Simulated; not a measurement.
## MgSi: equation of state with r2SCAN

The system is MgSi.

```xyz
4
Lattice="5.3304 -1.4828 0.0000 5.3304 1.4828 0.0000 -1.6527 0.0000 4.4806" Properties=species:S:1:pos:R:3 pbc="T T T"
Si    3.4431    0.0000    0.7096
Si    5.5650    0.0000    3.7710
Mg    0.6088    0.0000    1.4071
Mg    8.3993    0.0000    3.0735
```

The cell comes from a database or a generator and needn't be the stable form of this composition.

```yaml
Program: an electronic-structure code
Task: equation of state
Functional: r2SCAN
Potentials_or_basis: all-electron LAPW, scalar-relativistic
Basis_error_allowed: 0.002 eV/atom
k_mesh: 9 × 9 × 6
Occupations: fermi-dirac, width 0.05 eV
Spin: no spin polarisation
```

```
Equilibrium volume                        : 17.51 Å³/atom
Bulk modulus at fixed shape and positions : 69 GPa
Pressure derivative of the bulk modulus   : 4.2
```

Energy against volume, from the lowest point:
```csv
volume (Å³/atom),energy (meV/atom)
16.645,9.64
16.999,3.04
17.353,0.00
17.707,0.20
18.062,3.28
18.416,9.00
18.770,17.05
```

All runs of the series together: 100 s on 2 threads of Arm Neoverse V2 (shared host).

Caveat: the cell was scaled at fixed shape and fractional positions, which overstates the stiffness of a crystal with free parameters, most of all of layers and chains.
